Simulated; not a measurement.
# AsH (triplet): one geometry, many settings at distance As1–H2 = 1.682 Å, part 2 of 2

Gaussian basis; the settings change from run to run.

**7. CASCI(8,7)/6-31G**

in.yaml reads:

```yaml
crystal:
  periodic: [false, false, false]
  atoms:
    - {symbol: As, position_ang: [0.000000, 0.000000, 0.000000]}
    - {symbol: H, position_ang: [0.000000, 0.000000, 1.682000]}
basis:
  gaussian: {orbitals: 6-31G}
magnetization: {spin_polarized: false, initial_magnetization: 2}
correlation: {active_space: {window: {electrons: 8, orbitals: 7}, fixed_orbitals: true, states: [{multiplicity: 3, weights: [1, 1, 0.5]}]}}
accuracy: high
```

The run is started by

```bash
> dft run in.yaml --threads 1 --pin off --events-out ev --progress --plain --max-ram 2393MiB
```

The program printed:

```text
Functional definition: HF
  name "HF"
  cite "Fock, Z. Phys. 61, 126 (1930) doi:10.1007/BF01340294"
  parent pbe
  exchange = exact_x
  correlation = 0
441 factors; integrals over basis functions are off by at most 3.9e-9 eV
mean field evaluation 1: about -60801.0219 eV, gradient 4.7e0 eV
mean field evaluation 2: about -60801.0242 eV, gradient 4.8e0 eV
mean field evaluation 4: about -60801.2328 eV, gradient 7.4e-1 eV
mean field evaluation 8: about -60801.2343 eV, gradient 6.7e-4 eV
mean field -60801.23429668 eV, -2234.4041478461 hartree, gradient 2.9e-8 eV, S^2 2.000000; 0 other end points of the search recorded, 0 dependent functions left out
reference -60801.23429668 eV, -2234.4041478461 hartree; 18, 16 occupied and 13, 15 virtual orbitals, 441 factors
state -60801.66068134 eV, -2234.4198171932 hartree
state -60797.74974444 eV, -2234.2760929134 hartree
state -60797.74882175 eV, -2234.2760590050 hartree
WARN: the results are in doubt because the space or a class takes a part of the degenerate orbitals at -56.6867 eV
Total energy: -60799.31393466 eV, -2234.3335758436 hartree
In doubt: the space or a class takes a part of the degenerate orbitals at -56.6867 eV
```

Run time: 0.27 s. Hardware: 1 thread of Intel Xeon 6975P-C, shared host.

From the report: 296 determinants; active occupations (of the averaged states) 2.00, 1.98, 1.40, 1.38, 1.20, 0.03, 0.00. The program marks this result as in doubt; its last lines say why.

**8. BCCD(T)/STO-3G**

in.yaml reads:

```yaml
crystal:
  periodic: [false, false, false]
  atoms:
    - {symbol: As, position_ang: [0.000000, 0.000000, 0.000000]}
    - {symbol: H, position_ang: [0.000000, 0.000000, 1.682000]}
basis:
  gaussian: {orbitals: STO-3G, point_charges: [{charge: 1.00, position_ang: [2.756, -0.558, -0.456]}]}
magnetization: {spin_polarized: true, initial_magnetization: 2}
hamiltonian: {xc: {name: PBE}}
correlation: {method: bccd_t, electrons: outside_noble_gas, diis_vectors: 2}
```

The command is unchanged.

The program printed:

```text
Functional definition: PBE
  name "PBE"
  cite "Perdew, Burke & Ernzerhof, Phys. Rev. Lett. 77, 3865 (1996) doi:10.1103/PhysRevLett.77.3865"
  parent pbe
  parameter kappa = 0.804
  parameter beta = 0.06672455060314922
  exchange = pbe_x(kappa = kappa, mu = beta*pi^2/3)
  correlation = pbe_c(beta = beta)
181 factors; integrals over basis functions are off by at most 1.6e-5 eV
mean field evaluation 1: about -60155.7623 eV, gradient 1.8e0 eV
mean field evaluation 2: about -60155.7548 eV, gradient 1.8e0 eV
mean field evaluation 4: about -60155.8108 eV, gradient 1.6e-1 eV
mean field evaluation 8: about -60155.8113 eV, gradient 1.4e-3 eV
mean field -60155.81130904 eV, -2210.6852905338 hartree, gradient 1.7e-7 eV, S^2 2.004383; 0 other end points of the search recorded, 0 dependent functions left out
14 core orbitals not correlated: weight in the atoms' cores, before any rotation towards them, 0.995 or more for the frozen orbitals, at most 0.000 for the correlated occupied ones
reference -60132.00179993 eV, -2209.8103072128 hartree; 4, 2 occupied and 1, 3 virtual orbitals, 181 factors
second order -0.46666159 eV of doubles, -0.04811692 eV of singles
cycle   1  -0.69114791 eV  change   -1.8e-1 eV  update   4.2e-2
cycle   2  -0.79990708 eV  change   -1.1e-1 eV  update   1.8e-2
cycle   3  -0.80601114 eV  change   -6.1e-3 eV  update   5.7e-3
cycle   4  -0.80952990 eV  change   -3.5e-3 eV  update   2.8e-3
cycle   5  -0.81044983 eV  change   -9.2e-4 eV  update   1.1e-3
cycle   6  -0.81069812 eV  change   -2.5e-4 eV  update   3.7e-4
cycle   7  -0.81089321 eV  change   -2.0e-4 eV  update   1.4e-4
cycle   8  -0.81098712 eV  change   -9.4e-5 eV  update   5.3e-5
cycle   9  -0.81101380 eV  change   -2.7e-5 eV  update   2.6e-5
cycle  10  -0.81103057 eV  change   -1.7e-5 eV  update   1.7e-5
cycle  11  -0.81103843 eV  change   -7.9e-6 eV  update   9.1e-6
cycle  12  -0.81104407 eV  change   -5.6e-6 eV  update   5.4e-6
perturbative correction -0.00006899 eV, -0.0000025352 hartree
Total energy: -60132.81291298 eV, -2209.8401150676 hartree
```

Run time: 0.24 s. Hardware: 1 thread of Intel Xeon 6975P-C, shared host.

From the report: ⟨S²⟩ of the determinant 2.004 (pure triplet: 2.00); correlation -0.8111 eV; largest double amplitude 0.14.

**9. CCSD on UHF/6-31G***

in.yaml reads:

```yaml
crystal:
  periodic: [false, false, false]
  atoms:
    - {symbol: As, position_ang: [0.000000, 0.000000, 0.000000]}
    - {symbol: H, position_ang: [0.000000, 0.000000, 1.682000]}
basis:
  gaussian: {orbitals: "6-31G*"}
magnetization: {spin_polarized: true, initial_magnetization: 2}
correlation: {method: ccsd, electrons: outside_noble_gas}
accuracy: high
```

Same command.

The program printed:

```text
Functional definition: HF
  name "HF"
  cite "Fock, Z. Phys. 61, 126 (1930) doi:10.1007/BF01340294"
  parent pbe
  exchange = exact_x
  correlation = 0
540 factors; integrals over basis functions are off by at most 3.9e-9 eV
mean field evaluation 1: about -60802.5145 eV, gradient 4.9e0 eV
mean field evaluation 2: about -60802.5235 eV, gradient 5.0e0 eV
mean field evaluation 4: about -60802.8202 eV, gradient 4.9e-1 eV
mean field evaluation 8: about -60802.8259 eV, gradient 3.9e-3 eV
mean field evaluation 16: about -60802.8201 eV, gradient 5.2e-1 eV
mean field -60802.82592386 eV, -2234.4626390661 hartree, gradient 3.6e-8 eV, S^2 2.020388; 0 other end points of the search recorded, 0 dependent functions left out
14 core orbitals not correlated: weight in the atoms' cores, before any rotation towards them, 1.000 or more for the frozen orbitals, at most 0.000 for the correlated occupied ones
reference -60802.82592386 eV, -2234.4626390661 hartree; 4, 2 occupied and 19, 21 virtual orbitals, 540 factors
second order -1.86253791 eV of doubles, -0.00000000 eV of singles
cycle   1  -2.25250796 eV  change   -3.9e-1 eV  update   5.4e-2
cycle   2  -2.42222589 eV  change   -1.7e-1 eV  update   2.2e-2
cycle   3  -2.43241289 eV  change   -1.0e-2 eV  update   5.8e-3
cycle   4  -2.43434600 eV  change   -1.9e-3 eV  update   1.8e-3
cycle   5  -2.43375276 eV  change    5.9e-4 eV  update   8.2e-4
cycle   6  -2.43407444 eV  change   -3.2e-4 eV  update   3.7e-4
cycle   7  -2.43422544 eV  change   -1.5e-4 eV  update   9.7e-5
cycle   8  -2.43416839 eV  change    5.7e-5 eV  update   3.1e-5
cycle   9  -2.43417587 eV  change   -7.5e-6 eV  update   1.2e-5
cycle  10  -2.43417673 eV  change   -8.6e-7 eV  update   3.6e-6
cycle  11  -2.43417732 eV  change   -5.9e-7 eV  update   9.0e-7
cycle  12  -2.43417692 eV  change    4.0e-7 eV  update   2.8e-7
cycle  13  -2.43417713 eV  change   -2.1e-7 eV  update   9.7e-8
cycle  14  -2.43417715 eV  change   -1.9e-8 eV  update   3.6e-8
cycle  15  -2.43417711 eV  change    3.6e-8 eV  update   1.9e-8
cycle  16  -2.43417719 eV  change   -7.6e-8 eV  update   4.8e-8
cycle  17  -2.43417722 eV  change   -2.8e-8 eV  update   1.6e-8
cycle  18  -2.43417722 eV  change   -3.4e-9 eV  update   4.4e-9
cycle  19  -2.43417722 eV  change    2.0e-9 eV  update   1.9e-9
cycle  20  -2.43417722 eV  change    1.3e-9 eV  update  8.7e-10
cycle  21  -2.43417722 eV  change  -5.8e-11 eV  update  2.8e-10
Total energy: -60805.26010108 eV, -2234.5520934289 hartree
```

Run time: 0.54 s. Hardware: 1 thread of Intel Xeon 6975P-C, shared host.

From the report: ⟨S²⟩ of the determinant 2.020 (pure triplet: 2.00); correlation -2.4342 eV; T1 0.014; largest double amplitude 0.11.

**10. CISD/6-31G***

in.yaml reads:

```yaml
crystal:
  periodic: [false, false, false]
  atoms:
    - {symbol: As, position_ang: [0.000000, 0.000000, 0.000000]}
    - {symbol: H, position_ang: [0.000000, 0.000000, 1.682000]}
basis:
  gaussian: {orbitals: "6-31G*"}
magnetization: {spin_polarized: false, initial_magnetization: 2}
correlation: {active_space: {ras: {orbitals: [7, 2, 19], electrons: 16, max_holes: 2, max_particles: 2}, fixed_orbitals: true}}
output: {forces: true}
```

Launched as before.

The program printed:

```text
Functional definition: HF
  name "HF"
  cite "Fock, Z. Phys. 61, 126 (1930) doi:10.1007/BF01340294"
  parent pbe
  exchange = exact_x
  correlation = 0
363 factors; integrals over basis functions are off by at most 7.8e-4 eV
mean field evaluation 1: about -60802.4350 eV, gradient 5.1e0 eV
mean field evaluation 2: about -60802.4430 eV, gradient 5.1e0 eV
mean field evaluation 4: about -60802.6710 eV, gradient 1.0e0 eV
mean field evaluation 8: about -60802.6731 eV, gradient 5.1e-4 eV
mean field -60802.67305037 eV, -2234.4570210691 hartree, gradient 2.5e-6 eV, S^2 2.000000; 0 other end points of the search recorded, 0 dependent functions left out
reference -60802.67305037 eV, -2234.4570210691 hartree; 18, 16 occupied and 19, 21 virtual orbitals, 363 factors
state -60808.88702944 eV, -2234.6853805879 hartree
the calculation of the forces begins
Total energy: -60808.88702944 eV, -2234.6853805879 hartree
Atom 0 at     0.000000     0.000000     0.000000 Å, force    -0.000000    -0.000000     1.777431 eV/Å
Atom 1 at     0.000000     0.000000     1.682000 Å, force     0.000000     0.000000    -1.777431 eV/Å
Dipole moment:    -0.000000    -0.000000     0.036001 e Å
```

It took 3.7 s on 1 thread of Intel Xeon 6975P-C, shared host.

From the report: 39,068 determinants.

**11. All runs side by side**

 † marks a result that the program doubts.

```
                                                  level         correlated  functions  energy (eV)    time
     MRCISD+Q(6,4)/6-31G (excited root 1 of an average)            valence         31  -60802.4093  0.69 s
                  BCCD/aug-cc-pVDZ (on r2SCAN orbitals)            valence         45  -60813.2901   1.6 s
          CASSCF(4,4)/def2-SVP (mean of several states)                            37  -60801.4320  0.57 s
     CASCI(2,7)/def2-SVPD (lowest root of an average) †                            46  -60803.1086  0.69 s
                                    BCCD on UHF/cc-pVTZ  outside noble gas         57  -60815.2121   1.7 s
            CASCI(8,7)/6-31G (mean of several states) †                            31  -60799.3139  0.27 s
BCCD(T)/STO-3G (beside a point charge, on PBE orbitals)  outside noble gas         19  -60132.8129  0.24 s
                                     CCSD on UHF/6-31G*  outside noble gas         37  -60805.2601  0.54 s
                                            CISD/6-31G*            valence         37  -60808.8870   3.7 s
```

**12. What came out**

What follows sums up all 2 parts.

```
quantity                                                            value
    runs                                                                9
quickest  BCCD(T)/STO-3G (beside a point charge, on PBE orbitals), 0.24 s
 slowest                                               CISD/6-31G*, 3.7 s
```

Total energies in different bases, with other cores or another treatment of relativity can't be set against each other. CISD/6-31G* took 16 times as long as BCCD(T)/STO-3G (beside a point charge, on PBE orbitals); the jobs differ in more than the method.
